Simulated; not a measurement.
# C₅H₁₁Cl₂Ga: a spread of methods and bases, part 2 of 2

Gaussian basis; the settings change from run to run.

### 7 wB97X/pcseg-2

Options: coordinates scaled by 0.92, relativity set to scalar.

File in.yaml:

```yaml
crystal:
  periodic: [false, false, false]
  atoms:
    - {symbol: C, position_ang: [0.101598, -1.485223, 0.044304]}
    - {symbol: C, position_ang: [-0.150670, -0.143795, 0.370965]}
    - {symbol: C, position_ang: [1.047522, 0.484525, 0.747856]}
    - {symbol: C, position_ang: [-1.058509, -0.090943, 1.443602]}
    - {symbol: C, position_ang: [-0.719785, 0.532721, -0.729831]}
    - {symbol: Ga, position_ang: [0.423735, 0.854615, -2.085657]}
    - {symbol: Cl, position_ang: [1.501628, -0.487557, -3.049677]}
    - {symbol: Cl, position_ang: [0.706688, 2.680238, -2.778186]}
    - {symbol: H, position_ang: [0.495213, -1.972058, 0.831333]}
    - {symbol: H, position_ang: [-0.747975, -1.956999, -0.215680]}
    - {symbol: H, position_ang: [0.746949, -1.567882, -0.722251]}
    - {symbol: H, position_ang: [0.905413, 1.462472, 0.936888]}
    - {symbol: H, position_ang: [1.748630, 0.402218, 0.025056]}
    - {symbol: H, position_ang: [1.435179, 0.063124, 1.574395]}
    - {symbol: H, position_ang: [-1.241496, 0.859453, 1.717479]}
    - {symbol: H, position_ang: [-1.934889, -0.516092, 1.193540]}
    - {symbol: H, position_ang: [-0.694792, -0.580247, 2.243896]}
    - {symbol: H, position_ang: [-1.507115, 0.021318, -1.094623]}
    - {symbol: H, position_ang: [-1.057314, 1.440111, -0.453388]}
basis:
  gaussian: {orbitals: pcseg-2}
hamiltonian: {xc: {name: wB97X}, pseudopotentials: {relativity: scalar}}
```

Started as:

```console
> dft run in.yaml --threads 4 --pin off --events-out ev --progress --plain --max-ram 46080MiB --backend cuda --devices 0, --max-vram 37GiB
```

Log (excerpt; [...] marks lines left out):

```text
Functional definition: wB97X
  name "wB97X"
  cite "Chai & Head-Gordon, J. Chem. Phys. 128, 084106 (2008) doi:10.1063/1.2834918"
  cite "Becke, J. Chem. Phys. 107, 8554 (1997) doi:10.1063/1.475007"
[...]
  # The coefficients of nought are those of the uniform gas.
[...]
      + exact_x_lr(omega)
[...]
      + integral(e_c_pw_opposite_spin*poly(b97_u_opposite, 1, cos1, cos2, cos3, cos4))
2300 factors; their error is unknown
552 factors; integrals over basis functions are off by at most 1.8e-5 eV
[...]
mean field -83274.94560071 eV, -3060.2978050405 hartree, gradient 3.0e-5 eV, S^2 0.000000; 0 other end points of the search recorded, 0 dependent functions left out
reference -83274.94555196 eV, -3060.2978032490 hartree; 53, 53 occupied and 362, 362 virtual orbitals, 2300 factors
Total energy: -83274.94555196 eV, -3060.2978032490 hartree
Relativity: scalar
```

Wall time 4 s (1 × H100 (card shared with other runs) with 4 threads of AMD EPYC 7R13, shared host).

### 8 B97M-V/def2-TZVPD

Set apart from the defaults: unrestricted orbitals, coordinates scaled by 1.25, density fitting with cc-pVTZ-jkfit, a grid of angular degree 11.

File in.yaml:

```yaml
crystal:
  periodic: [false, false, false]
  atoms:
    - {symbol: C, position_ang: [0.138041, -2.017966, 0.060196]}
    - {symbol: C, position_ang: [-0.204715, -0.195373, 0.504029]}
    - {symbol: C, position_ang: [1.423264, 0.658322, 1.016108]}
    - {symbol: C, position_ang: [-1.438192, -0.123564, 1.961416]}
    - {symbol: C, position_ang: [-0.977969, 0.723806, -0.991618]}
    - {symbol: Ga, position_ang: [0.575727, 1.161161, -2.833774]}
    - {symbol: Cl, position_ang: [2.040255, -0.662442, -4.143583]}
    - {symbol: Cl, position_ang: [0.960174, 3.641628, -3.774709]}
    - {symbol: H, position_ang: [0.672844, -2.679427, 1.129529]}
    - {symbol: H, position_ang: [-1.016270, -2.658966, -0.293044]}
    - {symbol: H, position_ang: [1.014876, -2.130274, -0.981320]}
    - {symbol: H, position_ang: [1.230180, 1.987054, 1.272945]}
    - {symbol: H, position_ang: [2.375855, 0.546492, 0.034043]}
    - {symbol: H, position_ang: [1.949972, 0.085767, 2.139123]}
    - {symbol: H, position_ang: [-1.686815, 1.167735, 2.333531]}
    - {symbol: H, position_ang: [-2.628925, -0.701212, 1.621657]}
    - {symbol: H, position_ang: [-0.944012, -0.788380, 3.048771]}
    - {symbol: H, position_ang: [-2.047710, 0.028965, -1.487260]}
    - {symbol: H, position_ang: [-1.436568, 1.956673, -0.616016]}
basis:
  gaussian: {orbitals: def2-TZVPD, fitting: {mean_field: cc-pVTZ-jkfit}, final_grid: {core_spheres: 5, valence_spheres: 4, degree: 11}}
magnetization: {spin_polarized: true, initial_magnetization: 0}
hamiltonian: {xc: {name: B97M-V}}
output: {forces: true}
```

The command is unchanged.

Log (excerpt; [...] marks lines left out):

```text
Functional definition: B97M-V
  name "B97M-V"
  cite "Mardirossian & Head-Gordon, J. Chem. Phys. 142, 074111 (2015) doi:10.1063/1.4907719"
  cite "Becke, J. Chem. Phys. 107, 8554 (1997) doi:10.1063/1.475007"
  cite "Vydrov & Van Voorhis, J. Chem. Phys. 133, 244103 (2010) doi:10.1063/1.3521275"
  # Of w^i u^j: cxij and so on, Table III.
[...]
  gx(w, u) = cx00 + cx01*u + cx02*u^2 + (cx10 + cx11*u)*w
  gss(w, u) = css00 + css02*u^2 + css10*w + (css32*w^3 + css42*w^4)*u^2
  gos(w, u) = cos00 + cos01*u + cos03*u^3 + cos10*w + cos32*w^3*u^2
[...]
      + integral(e_c_pw_mod_opposite_spin*gos(b97_w_opposite, b97_u_opposite)) + vv10(b, c)
1174 factors; integrals over basis functions are off by at most 4.2e-1 eV
[...]
mean field -82761.03136668 eV, -3041.4118052836 hartree, gradient 1.9e-5 eV, S^2 0.000000; 0 other end points of the search recorded, 0 dependent functions left out
[...]
Atom 9 at    -1.016270    -2.658966    -0.293044 Å, force     3.826539     2.189700     1.292190 eV/Å
Atom 10 at     1.014876    -2.130274    -0.981320 Å, force    -2.901524     0.612093     3.331834 eV/Å
Atom 11 at     1.230180     1.987054     1.272945 Å, force     0.573685    -4.442942    -0.933932 eV/Å
Atom 12 at     2.375855     0.546492     0.034043 Å, force    -3.147495     0.257762     3.033722 eV/Å
Atom 13 at     1.949972     0.085767     2.139123 Å, force    -1.874287     1.797084    -3.625478 eV/Å
Atom 14 at    -1.686815     1.167735     2.333531 Å, force     0.909918    -4.242773    -1.292582 eV/Å
Atom 15 at    -2.628925    -0.701212     1.621657 Å, force     4.097511     1.837341     1.016289 eV/Å
Atom 16 at    -0.944012    -0.788380     3.048771 Å, force    -1.429882     2.120857    -3.632104 eV/Å
Atom 17 at    -2.047710     0.028965    -1.487260 Å, force     3.594358     2.074487     1.521401 eV/Å
Atom 18 at    -1.436568     1.956673    -0.616016 Å, force     1.571375    -3.817256    -1.164569 eV/Å
Dipole moment:    -0.740505    -0.403810     1.199744 e Å
```

Run time: 4.9 s. Hardware: 1 × H100 (card shared with other runs) with 4 threads of AMD EPYC 7R13, shared host.

Largest force 4.604 eV/Å, dipole 7.04 D, ⟨S²⟩ 0.000.

### 9 PBE-QIDH/cc-pVTZ-DK

Options: a point charge of -1.00 e beside it, relativity set to scalar.

File in.yaml:

```yaml
crystal:
  periodic: [false, false, false]
  atoms:
    - {symbol: C, position_ang: [0.110432, -1.614372, 0.048157]}
    - {symbol: C, position_ang: [-0.163772, -0.156298, 0.403223]}
    - {symbol: C, position_ang: [1.138611, 0.526658, 0.812887]}
    - {symbol: C, position_ang: [-1.150554, -0.098851, 1.569133]}
    - {symbol: C, position_ang: [-0.782375, 0.579045, -0.793295]}
    - {symbol: Ga, position_ang: [0.460582, 0.928929, -2.267019]}
    - {symbol: Cl, position_ang: [1.632204, -0.529954, -3.314866]}
    - {symbol: Cl, position_ang: [0.768139, 2.913303, -3.019768]}
    - {symbol: H, position_ang: [0.538275, -2.143541, 0.903623]}
    - {symbol: H, position_ang: [-0.813016, -2.127173, -0.234435]}
    - {symbol: H, position_ang: [0.811901, -1.704219, -0.785056]}
    - {symbol: H, position_ang: [0.984144, 1.589643, 1.018356]}
    - {symbol: H, position_ang: [1.900684, 0.437194, 0.027234]}
    - {symbol: H, position_ang: [1.559977, 0.068613, 1.711299]}
    - {symbol: H, position_ang: [-1.349452, 0.934188, 1.866825]}
    - {symbol: H, position_ang: [-2.103140, -0.560969, 1.297326]}
    - {symbol: H, position_ang: [-0.755209, -0.630704, 2.439017]}
    - {symbol: H, position_ang: [-1.638168, 0.023172, -1.189808]}
    - {symbol: H, position_ang: [-1.149254, 1.565338, -0.492813]}
basis:
  gaussian: {orbitals: cc-pVTZ-DK, point_charges: [{charge: -1.00, position_ang: [5.505, -0.465, -0.694]}]}
hamiltonian: {xc: {name: PBE-QIDH}, pseudopotentials: {relativity: scalar}}
output: {forces: true}
```

Same command.

Log (excerpt; [...] marks lines left out):

```text
Functional definition: PBE-QIDH
  name "PBE-QIDH"
  cite "Brémond, Sancho-García, Pérez-Jiménez & Adamo, J. Chem. Phys. 141, 031101 (2014) doi:10.1063/1.4890314"
  cite "Perdew, Burke & Ernzerhof, Phys. Rev. Lett. 77, 3865 (1996) doi:10.1103/PhysRevLett.77.3865"
[...]
2386 factors; integrals over basis functions are off by at most 9.8e-4 eV
[...]
mean field -83339.21394911 eV, -3062.6596232818 hartree, gradient 8.9e-6 eV, S^2 0.000000; 0 other end points of the search recorded, 0 dependent functions left out
24 core orbitals not correlated: weight in the atoms' cores, before any rotation towards them, 1.000 or more for the frozen orbitals, at most 0.000 for the correlated occupied ones
reference -83339.21396505 eV, -3062.6596238675 hartree; 29, 29 occupied and 362, 362 virtual orbitals, 2386 factors
second order -43.66887304 eV of doubles, -0.00000000 eV of singles
[...]
Atom 9 at    -0.813016    -2.127173    -0.234435 Å, force     0.073883     0.083722     0.040403 eV/Å
Atom 10 at     0.811901    -1.704219    -0.785056 Å, force    -0.076454     0.041950     0.177583 eV/Å
Atom 11 at     0.984144     1.589643     1.018356 Å, force    -0.026653    -0.143282    -0.026683 eV/Å
Atom 12 at     1.900684     0.437194     0.027234 Å, force    -0.040330    -0.027222     0.207440 eV/Å
Atom 13 at     1.559977     0.068613     1.711299 Å, force    -0.037020     0.062925    -0.194458 eV/Å
Atom 14 at    -1.349452     0.934188     1.866825 Å, force     0.045995    -0.135872    -0.053932 eV/Å
Atom 15 at    -2.103140    -0.560969     1.297326 Å, force     0.108984     0.052511     0.028074 eV/Å
Atom 16 at    -0.755209    -0.630704     2.439017 Å, force    -0.032688     0.078233    -0.143035 eV/Å
Atom 17 at    -1.638168     0.023172    -1.189808 Å, force     0.098069     0.056429     0.053111 eV/Å
Atom 18 at    -1.149254     1.565338    -0.492813 Å, force     0.046374    -0.131375    -0.005735 eV/Å
Dipole moment:     0.009925    -0.284172     0.581082 e Å
```

Run time: 12 s. Hardware: 1 × H100 (card shared with other runs) with 4 threads of AMD EPYC 7R13, shared host; peak host memory 2.8 GiB.

Largest force 0.541 eV/Å, dipole 3.11 D.

### 10 MP2/aug-cc-pVTZ

Changes to in.yaml since step 9:

```diff
@@ -23,4 +23,4 @@
 basis:
-  gaussian: {orbitals: cc-pVTZ-DK, point_charges: [{charge: -1.00, position_ang: [5.505, -0.465, -0.694]}]}
-hamiltonian: {xc: {name: PBE-QIDH}, pseudopotentials: {relativity: scalar}}
-output: {forces: true}
+  gaussian: {orbitals: aug-cc-pVTZ}
+hamiltonian: {xc: {name: HF}}
+correlation: {method: mp2}
```

Launched as before.

Log:

```text
Functional definition: HF
  name "HF"
  cite "Fock, Z. Phys. 61, 126 (1930) doi:10.1007/BF01340294"
  parent pbe
  exchange = exact_x
  correlation = 0
3630 factors; integrals over basis functions are off by at most 1.0e-3 eV
mean field evaluation 1: about -82668.2670 eV, gradient 5.1e1 eV
mean field evaluation 2: about -82668.4280 eV, gradient 5.1e1 eV
mean field evaluation 4: about -82675.5843 eV, gradient 6.0e0 eV
mean field evaluation 8: about -82675.7044 eV, gradient 2.6e-1 eV
mean field evaluation 16: about -82675.7050 eV, gradient 2.8e-6 eV
mean field -82675.70500346 eV, -3038.2761192715 hartree, gradient 2.8e-6 eV, S^2 0.000000; 0 other end points of the search recorded, 0 dependent functions left out
24 core orbitals not correlated: weight in the atoms' cores, before any rotation towards them, 1.000 or more for the frozen orbitals, at most 0.000 for the correlated occupied ones
reference -82675.70500346 eV, -3038.2761192715 hartree; 29, 29 occupied and 589, 589 virtual orbitals, 3630 factors
second order -39.55355377 eV of doubles, -0.00000000 eV of singles
Total energy: -82715.25855723 eV, -3039.7296855622 hartree
```

Run time: 8 s. Hardware: 1 × H100 (card shared with other runs) with 4 threads of AMD EPYC 7R13, shared host; peak host memory 1.2 GiB.

### 11 All runs side by side

```csv
level,charge,multiplicity,geometry,functions,energy (eV),time
wB97X-V/x2c-TZVPPall,0,1,relaxed,441,-83381.880,27 s
wB97/cc-pVTZ-DK,0,1,shaken,415,-83373.522,3.1 s
wB97X/cc-pVTZ-DK,1,2,shaken,415,-83365.626,20 s
PBE0/aug-cc-pVDZ,0,1,relaxed,304,-82770.385,2.6 s
HSE06/def2-mTZVP,0,3,shaken,208,-82747.068,15 s
wB97X/pcseg-2,0,1,scaled,415,-83274.946,4 s
B97M-V/def2-TZVPD,0,1,scaled,430,-82761.031,4.9 s
PBE-QIDH/cc-pVTZ-DK,0,1,"relaxed, point charge",415,-83353.770,12 s
MP2/aug-cc-pVTZ,0,1,relaxed,642,-82715.259,8 s
```

### 12 Results

The summary covers parts 1 to 2.

| quantity | value |
| --- | --- |
| runs | 9 |
| quickest | PBE0/aug-cc-pVDZ, 2.6 s |
| slowest | wB97X-V/x2c-TZVPPall, 27 s |
| spread of total energies, same state and geometry | 666.6 eV |
| dipole, same state and geometry | 3.47 to 3.54 D |

What this shows: wB97X-V/x2c-TZVPPall took 10 times as long as PBE0/aug-cc-pVDZ. The jobs differ in tasks and options as well as level. Total energies at one charge and spin differ by 667 eV between levels, so only differences within one level mean anything. Some of these runs are scalar-relativistic and others not, which shifts the totals of all-electron atoms past neon by several eV an atom and more; core potentials, where a basis has them, take the core out of the total altogether. At the PBE0-D4/def2-TZVP geometry and in the same state, the sound runs without point charges leave forces up to 0.33 eV/Å (wB97X-V/x2c-TZVPPall), against 44.3 eV/Å where the atoms were moved.
